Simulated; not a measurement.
# CH6FGeNSi: one molecule under many settings, part 2 of 2

Gaussian basis; the settings change from run to run. Earlier steps stand in the parts before.

## (7) revPBE0/aug-cc-pVDZ

This run has multiplicity 3.

The input, in.yaml:

```yaml
crystal:
  periodic: [false, false, false]
  atoms:
    - {symbol: N, position_ang: [-1.669097, 0.272421, 1.469395]}
    - {symbol: C, position_ang: [-0.429515, 0.176368, 1.713957]}
    - {symbol: Si, position_ang: [0.939741, -0.350449, 0.506952]}
    - {symbol: Ge, position_ang: [0.219708, 0.149025, -1.715415]}
    - {symbol: F, position_ang: [-1.488915, -0.275689, -1.710962]}
    - {symbol: H, position_ang: [-1.895071, 0.045390, 0.498167]}
    - {symbol: H, position_ang: [-0.120667, 0.410094, 2.741451]}
    - {symbol: H, position_ang: [2.205371, 0.376315, 0.799355]}
    - {symbol: H, position_ang: [1.198626, -1.809707, 0.634276]}
    - {symbol: H, position_ang: [0.848293, -0.693880, -2.837504]}
    - {symbol: H, position_ang: [0.256825, 1.643111, -2.079070]}
basis:
  gaussian: {orbitals: aug-cc-pVDZ}
magnetization: {spin_polarized: true, initial_magnetization: 2}
hamiltonian: {xc: {name: revPBE0}}
output: {forces: true}
```

Run with:

```
$ dft run in.yaml --threads 4 --pin off --events-out ev --progress --plain --max-ram 10444MiB
```

The program printed, cut to the lines that bear on the results:

```text
Functional definition: revPBE0
  name "revPBE0"
  cite "Zhang & Yang, Phys. Rev. Lett. 80, 890 (1998) doi:10.1103/PhysRevLett.80.890"
  cite "Adamo & Barone, J. Chem. Phys. 110, 6158 (1999) doi:10.1063/1.478522"
  cite "Perdew, Burke & Ernzerhof, Phys. Rev. Lett. 77, 3865 (1996) doi:10.1103/PhysRevLett.77.3865"
[...]
1867 factors; integrals over basis functions are off by at most 8.3e-4 eV
[...]
mean field -69726.16958719 eV, -2562.3894702339 hartree, gradient 7.2e-5 eV, S^2 2.008411; 2 other end points of the search recorded, 0 dependent functions left out
[...]
reference -69726.16968006 eV, -2562.3894736469 hartree; 38, 36 occupied and 148, 150 virtual orbitals, 1867 factors
Total energy: -69726.16968006 eV, -2562.3894736469 hartree
Atom 0 at    -1.669097     0.272421     1.469395 Å, force    -2.077699    -0.597811    -2.882976 eV/Å
Atom 1 at    -0.429515     0.176368     1.713957 Å, force     3.629335     0.383731     2.266724 eV/Å
Atom 2 at     0.939741    -0.350449     0.506952 Å, force    -0.537341     0.159947     0.540263 eV/Å
Atom 3 at     0.219708     0.149025    -1.715415 Å, force     0.707850     0.223186    -0.054900 eV/Å
Atom 4 at    -1.488915    -0.275689    -1.710962 Å, force    -0.781648    -0.168448     0.069496 eV/Å
Atom 5 at    -1.895071     0.045390     0.498167 Å, force    -1.823551     0.289567     0.215233 eV/Å
Atom 6 at    -0.120667     0.410094     2.741451 Å, force     0.563860    -0.018981    -0.003507 eV/Å
Atom 7 at     2.205371     0.376315     0.799355 Å, force     0.156340     0.108411     0.129683 eV/Å
Atom 8 at     1.198626    -1.809707     0.634276 Å, force     0.152593    -0.385083    -0.155256 eV/Å
Atom 9 at     0.848293    -0.693880    -2.837504 Å, force     0.024989    -0.072043    -0.091043 eV/Å
Atom 10 at     0.256825     1.643111    -2.079070 Å, force    -0.014729     0.077522    -0.033717 eV/Å
Dipole moment:     0.427703     0.062404    -0.050888 e Å
```

It took 6.5 s on 4 threads of Intel Xeon 6975P-C, shared host; peak memory 0.9 GiB.

Largest force 4.296 eV/Å, dipole 2.09 D, ⟨S²⟩ 2.008.

## (8) B3LYP/def2-TZVPP

Options: atoms shaken by 0.15 Å, D4 dispersion, high accuracy, the search for lower states set to full.

The input, in.yaml:

```yaml
crystal:
  periodic: [false, false, false]
  atoms:
    - {symbol: N, position_ang: [-1.668696, 0.283870, 1.604237]}
    - {symbol: C, position_ang: [-0.538850, 0.236499, 1.886792]}
    - {symbol: Si, position_ang: [1.022642, -0.271715, 0.519869]}
    - {symbol: Ge, position_ang: [0.383680, -0.092626, -1.797367]}
    - {symbol: F, position_ang: [-1.482698, -0.206105, -1.740994]}
    - {symbol: H, position_ang: [-1.975218, 0.002776, 0.462413]}
    - {symbol: H, position_ang: [-0.330698, 0.659082, 2.500812]}
    - {symbol: H, position_ang: [2.037337, 0.307014, 0.736400]}
    - {symbol: H, position_ang: [1.009048, -1.636756, 0.669929]}
    - {symbol: H, position_ang: [0.938583, -0.611784, -2.843440]}
    - {symbol: H, position_ang: [0.455411, 1.329958, -1.967839]}
basis:
  gaussian: {orbitals: def2-TZVPP}
hamiltonian: {xc: {name: B3LYP}, dispersion: d4}
accuracy: high
scf: {lower_state_search: full}
```

The command is unchanged.

The program printed, cut to the lines that bear on the results:

```text
Functional definition: B3LYP
  name "B3LYP"
  cite "Stephens, Devlin, Chabalowski & Frisch, J. Phys. Chem. 98, 11623 (1994) doi:10.1021/j100096a001"
  cite "Becke, Phys. Rev. A 38, 3098 (1988) doi:10.1103/PhysRevA.38.3098"
  cite "Lee, Yang & Parr, Phys. Rev. B 37, 785 (1988) doi:10.1103/PhysRevB.37.785"
  cite "Vosko, Wilk & Nusair, Can. J. Phys. 58, 1200 (1980) doi:10.1139/p80-159"
[...]
4601 factors; integrals over basis functions are off by at most 6.2e-8 eV
[...]
mean field -69734.77784443 eV, -2562.7058178527 hartree, gradient 7.9e-8 eV, S^2 0.000000; 0 other end points of the search recorded, 0 dependent functions left out
reference -69734.77789171 eV, -2562.7058195903 hartree; 37, 37 occupied and 230, 230 virtual orbitals, 4601 factors
Total energy: -69735.17575557 eV, -2562.7204408174 hartree
```

It took 11 s on 4 threads of Intel Xeon 6975P-C, shared host; peak memory 2.1 GiB.

## (9) wPBEh/def2-SVPD

Options: atoms shaken by 0.03 Å.

The input, in.yaml:

```yaml
crystal:
  periodic: [false, false, false]
  atoms:
    - {symbol: N, position_ang: [-1.688225, 0.271599, 1.450540]}
    - {symbol: C, position_ang: [-0.456683, 0.240969, 1.737215]}
    - {symbol: Si, position_ang: [0.956632, -0.316317, 0.548342]}
    - {symbol: Ge, position_ang: [0.148662, 0.185535, -1.701204]}
    - {symbol: F, position_ang: [-1.489452, -0.288944, -1.749101]}
    - {symbol: H, position_ang: [-1.990307, 0.045047, 0.487689]}
    - {symbol: H, position_ang: [-0.065491, 0.422653, 2.738216]}
    - {symbol: H, position_ang: [2.179760, 0.379081, 0.804355]}
    - {symbol: H, position_ang: [1.226039, -1.873309, 0.603519]}
    - {symbol: H, position_ang: [0.847829, -0.682489, -2.820881]}
    - {symbol: H, position_ang: [0.239282, 1.626776, -2.146271]}
basis:
  gaussian: {orbitals: def2-SVPD}
hamiltonian: {xc: {name: wPBEh}}
```

Launched as before.

The program printed, cut to the lines that bear on the results:

```text
Functional definition: wPBEh
  name "wPBEh"
  cite "Heyd, Scuseria & Ernzerhof, J. Chem. Phys. 118, 8207 (2003) doi:10.1063/1.1564060"
  cite "Krukau, Vydrov, Izmaylov & Scuseria, J. Chem. Phys. 125, 224106 (2006) doi:10.1063/1.2404663"
  cite "Heyd & Scuseria, J. Chem. Phys. 120, 7274 (2004) doi:10.1063/1.1668634"
  cite "Ernzerhof & Perdew, J. Chem. Phys. 109, 3313 (1998) doi:10.1063/1.476928"
  cite "Perdew, Burke & Ernzerhof, Phys. Rev. Lett. 77, 3865 (1996) doi:10.1103/PhysRevLett.77.3865"
  parent pbe
[...]
1602 factors; their error is unknown
187 factors; integrals over basis functions are off by at most 3.7e-7 eV
[...]
mean field -69708.67033646 eV, -2561.7463846312 hartree, gradient 4.1e-5 eV, S^2 0.000000; 0 other end points of the search recorded, 0 dependent functions left out
reference -69708.67038980 eV, -2561.7463865914 hartree; 37, 37 occupied and 136, 136 virtual orbitals, 1602 factors
Total energy: -69708.67038980 eV, -2561.7463865914 hartree
```

Run time: 1.6 s. Hardware: 4 threads of Intel Xeon 6975P-C, shared host; peak memory 0.47 GiB.

## (10) r2SCAN50/cc-pVTZ

Set apart from the defaults: atoms shaken by 0.03 Å, high accuracy, the search for lower states set to light.

The input, in.yaml:

```yaml
crystal:
  periodic: [false, false, false]
  atoms:
    - {symbol: N, position_ang: [-1.655887, 0.269114, 1.475005]}
    - {symbol: C, position_ang: [-0.441787, 0.153035, 1.697286]}
    - {symbol: Si, position_ang: [0.924514, -0.322508, 0.506448]}
    - {symbol: Ge, position_ang: [0.289711, 0.133194, -1.777758]}
    - {symbol: F, position_ang: [-1.474137, -0.258060, -1.631075]}
    - {symbol: H, position_ang: [-1.873030, 0.091727, 0.468023]}
    - {symbol: H, position_ang: [-0.128782, 0.424142, 2.768471]}
    - {symbol: H, position_ang: [2.200494, 0.355183, 0.757290]}
    - {symbol: H, position_ang: [1.197689, -1.792250, 0.627398]}
    - {symbol: H, position_ang: [0.840519, -0.677698, -2.854481]}
    - {symbol: H, position_ang: [0.258567, 1.605094, -2.039392]}
basis:
  gaussian: {orbitals: cc-pVTZ}
hamiltonian: {xc: {name: r2SCAN50}}
accuracy: high
scf: {lower_state_search: light}
output: {forces: true}
```

Launched as before.

The program printed, cut to the lines that bear on the results:

```text
Functional definition: r2SCAN50
  name "r2SCAN50"
  cite "Bursch, Neugebauer, Ehlert & Grimme, J. Chem. Phys. 156, 134105 (2022) doi:10.1063/5.0086040"
  cite "Furness, Kaplan, Ning, Perdew & Sun, J. Phys. Chem. Lett. 11, 8208 (2020) doi:10.1021/acs.jpclett.0c02405"
  cite "Furness, Kaplan, Ning, Perdew & Sun, J. Phys. Chem. Lett. 11, 9248 (2020) doi:10.1021/acs.jpclett.0c03077"
  parent r2scan
[...]
4420 factors; integrals over basis functions are off by at most 1.8e-8 eV
[...]
mean field -69734.55263485 eV, -2562.6975415533 hartree, gradient 2.8e-8 eV, S^2 0.000000; 0 other end points of the search recorded, 0 dependent functions left out
[...]
reference -69734.55263548 eV, -2562.6975415763 hartree; 37, 37 occupied and 214, 214 virtual orbitals, 4420 factors
Total energy: -69734.55263548 eV, -2562.6975415763 hartree
[...]
Atom 1 at    -0.441787     0.153035     1.697286 Å, force     1.305990     0.892111     2.100183 eV/Å
Atom 2 at     0.924514    -0.322508     0.506448 Å, force     0.290680    -0.834996    -0.756623 eV/Å
Atom 3 at     0.289711     0.133194    -1.777758 Å, force    -2.213869     0.058589     2.084112 eV/Å
Atom 4 at    -1.474137    -0.258060    -1.631075 Å, force     1.522159     0.240042    -0.328536 eV/Å
Atom 5 at    -1.873030     0.091727     0.468023 Å, force     0.118968     0.073399     1.303308 eV/Å
Atom 6 at    -0.128782     0.424142     2.768471 Å, force    -0.265851    -0.637670    -1.506080 eV/Å
Atom 7 at     2.200494     0.355183     0.757290 Å, force     0.123386     0.217095     0.216233 eV/Å
Atom 8 at     1.197689    -1.792250     0.627398 Å, force    -0.097801     0.343751     0.010427 eV/Å
Atom 9 at     0.840519    -0.677698    -2.854481 Å, force     0.426555    -0.699180    -0.979928 eV/Å
Atom 10 at     0.258567     1.605094    -2.039392 Å, force     0.099639     0.462266    -0.319271 eV/Å
Dipole moment:     0.784796     0.034269    -0.247105 e Å
```

Run time: 18 s. Hardware: 4 threads of Intel Xeon 6975P-C, shared host; peak memory 2 GiB.

Largest force 3.041 eV/Å, dipole 3.96 D.

## (11) All runs side by side

```tsv
level	charge	multiplicity	geometry	functions	energy (eV)	time
r2SCANh/6-31G	0	1	relaxed	81	-69720.697	3.1 s
rPW86-PBE/aug-pcseg-2	0	1	shaken	385	-69782.099	7.5 s
PBE0/def2-TZVPD	1	2	relaxed	265	-69714.525	11 s
B97M-V/def2-TZVP	1	2	shaken	214	-69715.057	13 s
B2GP-PLYP/ANO-RCC-VTZP	0	1	relaxed	251	-70333.265	9.5 s
revPBE0/aug-cc-pVDZ	0	3	relaxed	186	-69726.170	6.5 s
B3LYP/def2-TZVPP	0	1	shaken	267	-69735.176	11 s
wPBEh/def2-SVPD	0	1	shaken	173	-69708.670	1.6 s
r2SCAN50/cc-pVTZ	0	1	shaken	251	-69734.553	18 s
```

## (12) What came out

What follows sums up all 2 parts.

| quantity | value |
| --- | --- |
| runs | 9 |
| quickest | wPBEh/def2-SVPD, 1.6 s |
| slowest | r2SCAN50/cc-pVTZ, 18 s |
| spread of total energies, same state and geometry | 612.6 eV |

r2SCAN50/cc-pVTZ took 11 times as long as wPBEh/def2-SVPD. The jobs differ in tasks and options as well as level. Total energies at one charge and spin differ by 613 eV between levels, so only differences within one level mean anything. Some of these runs are scalar-relativistic and others not, which shifts the totals of all-electron atoms past neon by several eV an atom and more; core potentials, where a basis has them, take the core out of the total altogether.
